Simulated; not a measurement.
**V2CuO6 (P-1): probes of nuclei, edges and cores**

Aim: for V2CuO6 (P-1) in the cell below, make these runs: field gradients and densities at the nuclei; the cell as listed in the source, atoms relaxed.

Computed with an electronic-structure code (DFT PBE+U (U_eff = 4 eV on Cu 3d), scalar-relativistic, plane waves, PAW, unless a step's input says otherwise).

## Step 1: Starting point

It takes space group P-1 (No. 2, triclinic). The conventional cell has a = 3.627 Å, b = 5.115 Å, c = 6.895 Å, α = 81.26°, β = 85.71°, γ = 75.71°. Around V (site symmetry 1) lie 5 O at 1.66 to 2.01 Å. Cu (site symmetry -1) is surrounded by 4 O at 1.93 to 1.96 Å. Around O (site symmetry 1) lie 1 V at 1.66 Å and 1 Cu at 1.93 Å. O (site symmetry 1) has 1 V at 1.67 Å and 1 Cu at 1.96 Å as nearest neighbours. Around O (site symmetry 1) lie 3 V at 1.89 to 2.01 Å.

Coordinates:

```cif
data_structure
_symmetry_space_group_name_H-M 'P 1'
_symmetry_Int_Tables_number 1
_cell_length_a 3.6273
_cell_length_b 5.1147
_cell_length_c 13.9607
_cell_angle_alpha 77.506
_cell_angle_beta 89.054
_cell_angle_gamma 75.707
_cell_volume 244.86
loop_
_atom_site_label
_atom_site_type_symbol
_atom_site_fract_x
_atom_site_fract_y
_atom_site_fract_z
_atom_site_occupancy
V1 V 0.78129 0.38526 0.09194 1
V2 V 0.21871 0.11474 0.40806 1
Cu1 Cu 0.00000 0.75000 0.25000 1
O1 O 0.90065 0.04483 0.13382 1
O2 O 0.09935 0.45517 0.36618 1
O3 O 0.72787 0.54343 0.18603 1
O4 O 0.27213 0.95657 0.31397 1
O5 O 0.73608 0.05047 0.44720 1
O6 O 0.26392 0.44953 0.05280 1
V3 V 0.78129 0.88526 0.59194 1
V4 V 0.21871 0.61474 0.90806 1
Cu2 Cu 0.00000 0.25000 0.75000 1
O7 O 0.90065 0.54483 0.63382 1
O8 O 0.09935 0.95517 0.86618 1
O9 O 0.72787 0.04343 0.68603 1
O10 O 0.27213 0.45657 0.81397 1
O11 O 0.73608 0.55047 0.94720 1
O12 O 0.26392 0.94953 0.55280 1
```

An earlier run at PBE+U (U_eff = 4 eV on Cu 3d) left this cell at 13.603 Å³/atom and -0.01 GPa (6×4×2 mesh). The large moments point both ways and cancel.

## Step 2: Field gradients and densities at the nuclei

input.yaml

```yaml
crystal:
  lattice:
    - [-3.6235521327, 0.1380003734, -0.088564576]
    - [-1.462505825, -4.8722657112, 0.5310122135]
    - [-0.6256791637, -1.4711109429, 13.8688329517]
  atoms:
    - { symbol: V, position: [-0.2187112535, -0.6147449241, 0.0919424114] }
    - { symbol: V, position: [-0.7812887465, -0.8852550759, 0.4080575886] }
    - { symbol: Cu, position: [0.0, -0.25, 0.25], spin: 0.71 }
    - { symbol: O, position: [-0.0993505997, -0.9551661714, 0.1338157254] }
    - { symbol: O, position: [-0.9006494003, -0.5448338286, 0.3661842746] }
    - { symbol: O, position: [-0.2721308825, -0.4565689155, 0.1860282784] }
    - { symbol: O, position: [-0.7278691175, -1.0434310845, 0.3139717216] }
    - { symbol: O, position: [-0.2639231199, -0.9495294626, 0.4471959823] }
    - { symbol: O, position: [-0.7360768801, -0.5504705374, 0.0528040177] }
    - { symbol: V, position: [-0.2187113937, -0.1147449456, 0.5919424867] }
    - { symbol: V, position: [-0.7812886063, -0.3852550544, 0.9080575133] }
    - { symbol: Cu, position: [0.0, 0.25, 0.75], spin: -0.71 }
    - { symbol: O, position: [-0.0993507035, -0.4551662115, 0.6338157495] }
    - { symbol: O, position: [-0.9006492965, -0.0448337885, 0.8661842505] }
    - { symbol: O, position: [-0.272130994, 0.0434310465, 0.6860283593] }
    - { symbol: O, position: [-0.727869006, -0.5434310465, 0.8139716407] }
    - { symbol: O, position: [-0.2639229735, -0.4495294543, 0.9471959079] }
    - { symbol: O, position: [-0.7360770265, -0.0504705457, 0.5528040921] }
basis:
  ecutwfc: 420
  ecutrho_ratio: 4
kpoints:
  mp_grid: { grid: [6, 4, 2] }
hamiltonian:
  xc: pbe
  hubbard: { sites: [{ species: Cu, l: d, u_eff: 4.0 }] }
  pseudopotentials: { kind: paw, frozen_core: stored }
scf:
  occupations: { method: gaussian, width: 0.05 }
  lower_state_search: "off"
output:
  forces: true
  stress: true
  eigenvalues: true
  populations: true
  hubbard: { sites: [{ species: Cu, l: d }] }
  efg:
    contact_densities: true
    quadrupole_moments_barn: { O: -0.02558, Cu: -0.22, V: -0.052 }
magnetization:
  spin_polarized: true
checkpoint:
  read: start.run
  write: ck
  compress: false
  write_wavefunctions: false
  write_every: 100000
```

The run starts from a saved state of the same cell, the folder start.run.

Started as:

```
$ dft run input.yaml --threads 4 --pin off --max-ram 10240MiB --backend cpu --events-out ev --progress --plain --runs-dir out
```

Output:

```text
Warning: RAYON_NUM_THREADS=4 ignored (pool sized by the plan → 4); use --threads N
V: projections on atomic orbitals take those of the free atom [Ne] 3s2 3p6 3d3 4s2, of charge +0.00 (hamiltonian.pseudopotentials.projection_atoms); the dataset's partial waves leave at most 5.8e-7 of an orbital's norm unspanned inside its sphere
Cu: projections on atomic orbitals take those of the free atom [Ne] 3s2 3p6 3d10 4s1, of charge +0.00 (hamiltonian.pseudopotentials.projection_atoms); the dataset's partial waves leave at most 2.0e-6 of an orbital's norm unspanned inside its sphere
O: projections on atomic orbitals take those of the free atom [He] 2s2 2p4, of charge +0.00 (hamiltonian.pseudopotentials.projection_atoms); the dataset's partial waves leave at most 1.9e-8 of an orbital's norm unspanned inside its sphere
Engine: dft, x86_64-unknown-linux-gnu
Pseudopotentials: kind: paw
Pseudopotential: V, paw, valence charge 13, recommended cutoff 420 eV (normal), V.paw
Pseudopotential: Cu, paw, valence charge 19, recommended cutoff 420 eV (normal), Cu.paw
Pseudopotential: O, paw, valence charge 6, recommended cutoff 420 eV (normal), O.paw
Functional definition: PBE
  parameter kappa = 0.804
  parameter beta = 0.06672455060314922
  exchange = pbe_x(kappa = kappa, mu = beta*pi^2/3)
  correlation = pbe_c(beta = beta)
Crystal: 18 atoms, lattice volume = 244.855 Å³
Basis set: ecut = 420 eV, 4783 PW (Γ), exchange–correlation on 50×72×192 points (8 copies of the dense FFT grid, shifted against one another)
Bands: 100, of which v1, the nominal top of the filled ones, is band 81 counted from 1 (80 counted from 0)
Symmetry: 2 space group operations
Space group: P-1 (ITA 2), of the structure as read, at distance tolerance 6.3e-5 Å
Magnetic group: BNS 2.7 (UNI 7), of the structure as read, at distance tolerance 6.3e-5 Å
k-points: 28 of 48
Non-local potential: V, projectors of the file, l = 0: 3, l = 1: 2, l = 2: 3, l = 3: 1
Non-local potential: Cu, projectors of the file, l = 0: 3, l = 1: 2, l = 2: 3, l = 3: 1
Non-local potential: O, projectors of the file, l = 0: 2, l = 1: 2, l = 2: 1
PAW form: soft (Blöchl's): semilocal exchange-correlation on the pseudo side does not see the compensation charge
PAW one-centre angular grid: V, 590 points (default); XC on 64 Gauss nodes
PAW one-centre angular grid: Cu, 590 points (default); XC on 64 Gauss nodes
PAW one-centre angular grid: O, 110 points (default); XC on 64 Gauss nodes
Initial density: read from a saved state, or passed on in memory by an earlier SCF of this step, an earlier step, the calling program or the single point that the run made first
Stability of the state it starts from, as read at its close in the collinear treatment: not read negative (Ritz values of 1 − χ₀K, real part plus size of imaginary part, from 0.87 to 7.2, by its mixing steps under the symmetry group of the SCF that read it); its run was given moments
Starting moments: Σ|m| = 1.42 μB on 2 of 18 sites; this step starts from the density that it was given
Initial wavefunctions: pseudopotential atomic-orbital guess
Functional: x = pbe(κ = 0.804, μ = 0.2195149727645171), c = pbe(β = 0.06672455060314922)
the translation (0, 0.5, 0.5) carries every atom to within crystal.symmetry.tolerance of an atom of its element with the starting moment reversed, but both spin channels are solved: the run starts from a saved state that isn't shown to keep it, or this solve from the single point that its walk made first
iter 1 solved again at ethr=9.22e-8 eV; its pass at ethr=3.10e-3 eV (dr2=1.49e-4 eV) is discarded
SCF iter   1: F=—  HF=-31712.898728 eV  |F-HF|=—  |Δ(HF+E_count)|=         —  Δρ=9.58e-7 (↑9.58e-7 ↓9.29e-7)  dr2=7.63e-9  dr2_m=1.32e-11  M=0.000 μB ∫|m|=2.120 μB  β_m=0.30  ethr=9.22e-8  ⟨swp⟩=3.2  Hψ=35487  notcnv=0
eigensolver tolerance schedule: the retry pair's looser diagonalisation over-reported the residual by 19591.71 of it (diagonalisation noise at 1.40 of the residual, at the tolerance the schedule requests for it); recorded, not acted on — ethr = c·dr2/N_el stays at c = 1.0e-1
preconditioner: auto → Resta (q_TF=auto, 2.547 Å⁻¹)  ε∞=8.2  [insulator: Δε(μ)=1.447 eV  Ē_g=9.461 eV  σ=0.050 eV  W_gap=1.00  n_scr=70 (ndim 8)  ℏωp=25.3 eV  f_vac=0.213  D(μ)=0.00/eV (n_scr^D=0)  ε∞_Penn≈8.2]
spin=Collinear: Resta preconditioning applied to the charge; magnetization (m = ρ↑ − ρ↓) channel mixes plain (no charge-response kernel on spin).
SCF iter   2: F=—  HF=-31712.899002 eV  |F-HF|=—  |Δ(HF+E_count)|=   2.74e-4  Δρ=9.45e-7 (↑9.45e-7 ↓9.42e-7)  dr2=9.57e-9  dr2_m=4.33e-12  M=0.000 μB ∫|m|=2.120 μB  β_m=0.30  ethr=4.71e-12  ⟨swp⟩=6.0  Hψ=18413  notcnv=0
SCF iter   3: F=-31712.899002 eV  HF=-31712.899002 eV  |F-HF|=1.15e-9  |Δ(HF+E_count)|=  9.68e-10  Δρ=3.56e-7 (↑3.56e-7 ↓3.53e-7)  dr2=1.23e-9  dr2_m=1.23e-12  M=0.000 μB ∫|m|=2.120 μB  ethr=4.71e-12  ⟨swp⟩=1.5  Hψ=11500  notcnv=0
SCF 1 converged in 3 iterations: F = -31712.899002 eV  dr2 = 1.23e-9
SCF converged after 3 iterations
Magnetization: 0.0000 μB (81.0000 up, 81.0000 down)
Absolute magnetization: 2.0982 μB (∫|ρ↑−ρ↓|, with the PAW one-centre terms)
Spin contamination: 1.0064 ħ² per cell (⟨S²⟩ above its minimum at these occupations)
Per-site moments (μB) at R_I (Å): [(0.024724682630397902, 0.6848650153019996), (0.024724682630397874, 0.6848650153019996), (0.642520582139085, 0.796399569918642), (0.05285436686728743, 0.6848650153019996), (0.052854366867287395, 0.6848650153019996), (0.05995702612385012, 0.6891731210233436), (0.059957026123850087, 0.6891731210233442), (0.002582527281536898, 0.7804705717369548), (0.002582527281537142, 0.7804705717369551), (-0.024724701992344684, 0.6848650131669665), (-0.02472470199234478, 0.6848650131669669), (-0.6425205087659077, 0.7963994307336325), (-0.052854358182175966, 0.6848650131669665), (-0.05285435818217598, 0.6848650131669669), (-0.059957015434602405, 0.6891731286231793), (-0.05995701543460235, 0.6891731286231794), (-0.0025825414806803066, 0.7804705782508352), (-0.0025825414806803686, 0.7804705782508353)]
Free energy (F): -31712.899002 eV
Harris-Foulkes:  -31712.899002 eV  (|F-HF|=1.15e-9)
Internal energy: -31712.899002 eV  (E = F + TS)
E sigma→0 (E₀):  -31712.899002 eV
Fermi energy:    5.099998 eV
--- Per-component energies (eV) ---
  E_band       = -2633.446846
  E_kinetic    = 4022.772902
  E_local      = -23892.738998  (includes V_loc(G=0)·N_el)
  E_nonlocal   = 1146.732972
  E_hartree    = 10108.501916
  E_xc         = -1576.056846
  E_vxc        = -2007.873289  (∫ρ·V_xc dr)
  E_hubbard    = 1.337610  (on-site DFT+U / exact-exchange correction)
  E_vhub       = -34.435368  (the Hubbard potential's part of the band-sum identity)
  E_paw        = -9651.214521  (= ΣΔE_a)
  E_vpaw       = -2084.940452  (= ΣTr[D̂ρ^β])
  E_aug_tail   = 0.030934  (compensation charges beyond the density's cutoff)
  E_ewald      = -11872.264973
  E_smearing   = -0.000000  (= −TS)
  E_closure    = 0.000000  (closes the sum)
  Σ components = -31712.899002   (vs F -31712.899002, Δ=0.00e0)
--- Forces (eV/Å), atoms counted from 1 ---
  atom   1  V      0.00574015     0.00248158    -0.00390073
  atom   2  V     -0.00574015    -0.00248158     0.00390073
  atom   3  Cu     0.00000000     0.00000000     0.00000000
  atom   4  O     -0.00167992    -0.00323324     0.00156520
  atom   5  O      0.00167992     0.00323324    -0.00156520
  atom   6  O      0.00118554    -0.00271154     0.00130643
  atom   7  O     -0.00118554     0.00271154    -0.00130643
  atom   8  O      0.00283825     0.00179328    -0.00212828
  atom   9  O     -0.00283825    -0.00179328     0.00212828
  atom  10  V      0.00574027     0.00248099    -0.00390509
  atom  11  V     -0.00574027    -0.00248099     0.00390509
  atom  12  Cu     0.00000000     0.00000000     0.00000000
  atom  13  O     -0.00167923    -0.00323506     0.00156398
  atom  14  O      0.00167923     0.00323506    -0.00156398
  atom  15  O      0.00118739    -0.00270923     0.00130439
  atom  16  O     -0.00118739     0.00270923    -0.00130439
  atom  17  O      0.00283869     0.00179382    -0.00212923
  atom  18  O     -0.00283869    -0.00179382     0.00212923
  max |Σ_I F_I| component: 0.00e0 eV/Å
--- Stress (GPa, compression-positive) ---
       -0.024436       0.011147      -0.000063
        0.011149      -0.004819      -0.009816
       -0.000061      -0.009813       0.011005
  P = ⅓ Tr σ = -0.0061 GPa (-0.061 kbar)
--- PAW observables at the nuclei: V_zz in 10²¹ V/m², potentials from the cell's mean, atoms counted from 1 ---
  atom   1  V  V_zz =    +2.320251   η = 0.4875   by run symmetry: allowed   C_q = -2.9174 MHz
            electrostatic potential = -2685.125917 V   contact ρ = 66017.778252 e/Å³   contact ρ_s (e/Å³): all electrons +0.245869, valence +0.302599
  atom   2  V  V_zz =    +2.320251   η = 0.4875   by run symmetry: allowed   C_q = -2.9174 MHz
            electrostatic potential = -2685.125917 V   contact ρ = 66017.778252 e/Å³   contact ρ_s (e/Å³): all electrons +0.245869, valence +0.302599
  atom   3  Cu V_zz =   -11.598172   η = 0.0662   by run symmetry: allowed   C_q = +61.6974 MHz
            electrostatic potential = -3750.703656 V   contact ρ = 147547.372488 e/Å³   contact ρ_s (e/Å³): all electrons -1.321356, valence +0.799393
  atom   4  O  V_zz =    -3.984171   η = 0.8542   by run symmetry: allowed   C_q = +2.4643 MHz
            electrostatic potential = -619.863475 V   contact ρ = 2159.694818 e/Å³   contact ρ_s (e/Å³): all electrons +0.482059, valence +0.561155
  atom   5  O  V_zz =    -3.984171   η = 0.8542   by run symmetry: allowed   C_q = +2.4643 MHz
            electrostatic potential = -619.863475 V   contact ρ = 2159.694818 e/Å³   contact ρ_s (e/Å³): all electrons +0.482059, valence +0.561155
  atom   6  O  V_zz =    -4.889992   η = 0.9042   by run symmetry: allowed   C_q = +3.0246 MHz
            electrostatic potential = -619.871918 V   contact ρ = 2159.638169 e/Å³   contact ρ_s (e/Å³): all electrons +0.498906, valence +0.589251
  atom   7  O  V_zz =    -4.889992   η = 0.9042   by run symmetry: allowed   C_q = +3.0246 MHz
            electrostatic potential = -619.871918 V   contact ρ = 2159.638169 e/Å³   contact ρ_s (e/Å³): all electrons +0.498906, valence +0.589251
  atom   8  O  V_zz =    -5.136586   η = 0.8370   by run symmetry: allowed   C_q = +3.1771 MHz
            electrostatic potential = -619.906619 V   contact ρ = 2157.261431 e/Å³   contact ρ_s (e/Å³): all electrons -0.002595, valence +0.001575
  atom   9  O  V_zz =    -5.136586   η = 0.8370   by run symmetry: allowed   C_q = +3.1771 MHz
            electrostatic potential = -619.906619 V   contact ρ = 2157.261431 e/Å³   contact ρ_s (e/Å³): all electrons -0.002595, valence +0.001575
  atom  10  V  V_zz =    +2.320254   η = 0.4875   by run symmetry: allowed   C_q = -2.9174 MHz
            electrostatic potential = -2685.125918 V   contact ρ = 66017.778251 e/Å³   contact ρ_s (e/Å³): all electrons -0.245868, valence -0.302599
  atom  11  V  V_zz =    +2.320254   η = 0.4875   by run symmetry: allowed   C_q = -2.9174 MHz
            electrostatic potential = -2685.125918 V   contact ρ = 66017.778251 e/Å³   contact ρ_s (e/Å³): all electrons -0.245868, valence -0.302599
  atom  12  Cu V_zz =   -11.598163   η = 0.0661   by run symmetry: allowed   C_q = +61.6973 MHz
            electrostatic potential = -3750.703657 V   contact ρ = 147547.372501 e/Å³   contact ρ_s (e/Å³): all electrons +1.321356, valence -0.799393
  atom  13  O  V_zz =    -3.984168   η = 0.8542   by run symmetry: allowed   C_q = +2.4643 MHz
            electrostatic potential = -619.863474 V   contact ρ = 2159.694817 e/Å³   contact ρ_s (e/Å³): all electrons -0.482059, valence -0.561155
  atom  14  O  V_zz =    -3.984168   η = 0.8542   by run symmetry: allowed   C_q = +2.4643 MHz
            electrostatic potential = -619.863474 V   contact ρ = 2159.694817 e/Å³   contact ρ_s (e/Å³): all electrons -0.482059, valence -0.561155
  atom  15  O  V_zz =    -4.889991   η = 0.9042   by run symmetry: allowed   C_q = +3.0246 MHz
            electrostatic potential = -619.871915 V   contact ρ = 2159.638169 e/Å³   contact ρ_s (e/Å³): all electrons -0.498906, valence -0.589251
  atom  16  O  V_zz =    -4.889991   η = 0.9042   by run symmetry: allowed   C_q = +3.0246 MHz
            electrostatic potential = -619.871915 V   contact ρ = 2159.638169 e/Å³   contact ρ_s (e/Å³): all electrons -0.498906, valence -0.589251
  atom  17  O  V_zz =    -5.136587   η = 0.8370   by run symmetry: allowed   C_q = +3.1771 MHz
            electrostatic potential = -619.906620 V   contact ρ = 2157.261431 e/Å³   contact ρ_s (e/Å³): all electrons +0.002595, valence -0.001575
  atom  18  O  V_zz =    -5.136587   η = 0.8370   by run symmetry: allowed   C_q = +3.1771 MHz
            electrostatic potential = -619.906620 V   contact ρ = 2157.261431 e/Å³   contact ρ_s (e/Å³): all electrons +0.002595, valence -0.001575
--- Band table (eV; the first three rows and the last of 56) ---
  k-point 0 ↑: bands = ["-107.6199", "-106.7502", "-65.4416", "-65.3269", "-64.2912", "-64.2630", "-64.1244", "-63.8160", "-59.7681", "-59.7680", "-59.7289", "-59.7288", "-33.7632", "-33.7630", "-33.7137", "-33.7137", "-33.6955", "-33.6950", "-33.5992", "-33.5985", "-33.5767", "-33.5766", "-33.5289", "-33.5288", "-13.4212", "-13.3733", "-12.5940", "-12.3984", "-12.1911", "-12.0398", "-12.0144", "-11.9447", "-11.8934", "-11.8621", "-11.7833", "-11.6543", "-1.4204", "-0.6899", "-0.5002", "-0.4087", "-0.3761", "-0.3067", "-0.1438", "-0.1382", "0.1342", "0.3114", "0.3922", "0.5790", "0.7487", "0.7804", "0.9430", "0.9761", "1.0817", "1.2288", "1.3386", "1.5561", "1.6360", "1.7709", "1.8789", "1.8912", "2.1150", "2.2098", "2.4143", "2.4385", "2.5267", "2.5439", "2.7339", "2.8318", "2.8649", "2.9054", "2.9507", "2.9989", "3.0393", "3.1428", "3.3259", "3.3565", "3.4664", "3.5311", "3.7293", "3.9597", "4.2907", "5.8416", "7.0121", "7.1874", "7.2942", "7.4872", "7.8532", "7.8949", "8.0486", "8.0938", "8.3117", "8.4309", "8.5158", "8.5239", "8.8546", "9.3083", "9.4001", "9.4382", "9.6365", "9.7495"]
[... 3 lines left out ...]
Occupation matrices written to <dir>
--- Löwdin populations: 18 sites ---
  site symbol       q [e]    m [muB]
     0      V     11.5998     0.0323
     1      V     11.5998     0.0323
     2     Cu     17.7701     0.5908
     3      O      6.5692     0.0747
     4      O      6.5692     0.0747
     5      O      6.6022     0.0819
     6      O      6.6022     0.0819
     7      O      6.6935     0.0036
     8      O      6.6935     0.0036
     9      V     11.5998    -0.0323
    10      V     11.5998    -0.0323
    11     Cu     17.7701    -0.5908
    12      O      6.5692    -0.0747
    13      O      6.5692    -0.0747
    14      O      6.6022    -0.0819
    15      O      6.6022    -0.0819
    16      O      6.6935    -0.0036
    17      O      6.6935    -0.0036
  spilling = 0.003709 (of n_electrons = 162.000000)
--- Occupation matrices: 2 shells (run DFT+U table (all-electron-ortho-atomic); ε = 2.68e-4) ---
  Cu2 d_3D: site group Ci (-1)
  Cu2 d_3D up     Tr n = 4.9396  λ = 0.977 0.984 0.991 0.993 0.994  [yz 0.61 Ag(1.00) | xy 0.34 Ag(1.00) | xz 0.46 Ag(1.00) | z2 0.71 Ag(1.00) | x2-y2 0.71 Ag(1.00)]
  Cu2 d_3D dn     Tr n = 4.3380  λ = 0.378 0.982 0.990 0.993 0.994  [yz 0.61 Ag(1.00) | xy 0.39 Ag(1.00) | xz 0.47 Ag(1.00) | z2 0.69 Ag(1.00) | x2-y2 0.56 Ag(1.00)]
  Cu11 d_3D: site group Ci (-1)
  Cu11 d_3D up     Tr n = 4.3380  λ = 0.378 0.982 0.990 0.993 0.994  [yz 0.61 Ag(1.00) | xy 0.39 Ag(1.00) | xz 0.47 Ag(1.00) | z2 0.69 Ag(1.00) | x2-y2 0.56 Ag(1.00)]
  Cu11 d_3D dn     Tr n = 4.9396  λ = 0.977 0.984 0.991 0.993 0.994  [yz 0.61 Ag(1.00) | xy 0.34 Ag(1.00) | xz 0.46 Ag(1.00) | z2 0.71 Ag(1.00) | x2-y2 0.71 Ag(1.00)]
  Tr n, λ and their labels are of the run-group-symmetrised matrices; stabiliser: 4 of 8 elements of G0×{1,Θ} (closed), max defect 6.3e-7 at τ = 5.7e-5
```

Run time: 43 s. Hardware: 4 threads of AMD EPYC (Zen 3), shared host; peak memory 1.7 GiB.

In short: volume 13.603 Å³/atom, pressure -0.01 GPa, mesh gap 1.45 eV, moments in the atoms' spheres Cu 0.64, -0.64; O 0.05, 0.06, -0.05, -0.06 μB.

```
site  Vzz (10²¹ V/m²)     η  isotope  CQ (MHz)
  V1            2.320  0.49      51V     -2.92
  V2            2.320  0.49      51V     -2.92
 Cu3          -11.598  0.07     63Cu     61.70
  O4           -3.984  0.85      17O      2.46
  O5           -3.984  0.85      17O      2.46
  O6           -4.890  0.90      17O      3.02
  O7           -4.890  0.90      17O      3.02
  O8           -5.137  0.84      17O      3.18
  O9           -5.137  0.84      17O      3.18
 V10            2.320  0.49      51V     -2.92
 V11            2.320  0.49      51V     -2.92
Cu12          -11.598  0.07     63Cu     61.70
 O13           -3.984  0.85      17O      2.46
 O14           -3.984  0.85      17O      2.46
 O15           -4.890  0.90      17O      3.02
 O16           -4.890  0.90      17O      3.02
 O17           -5.137  0.84      17O      3.18
 O18           -5.137  0.84      17O      3.18
```

[end of part 1 of 2]
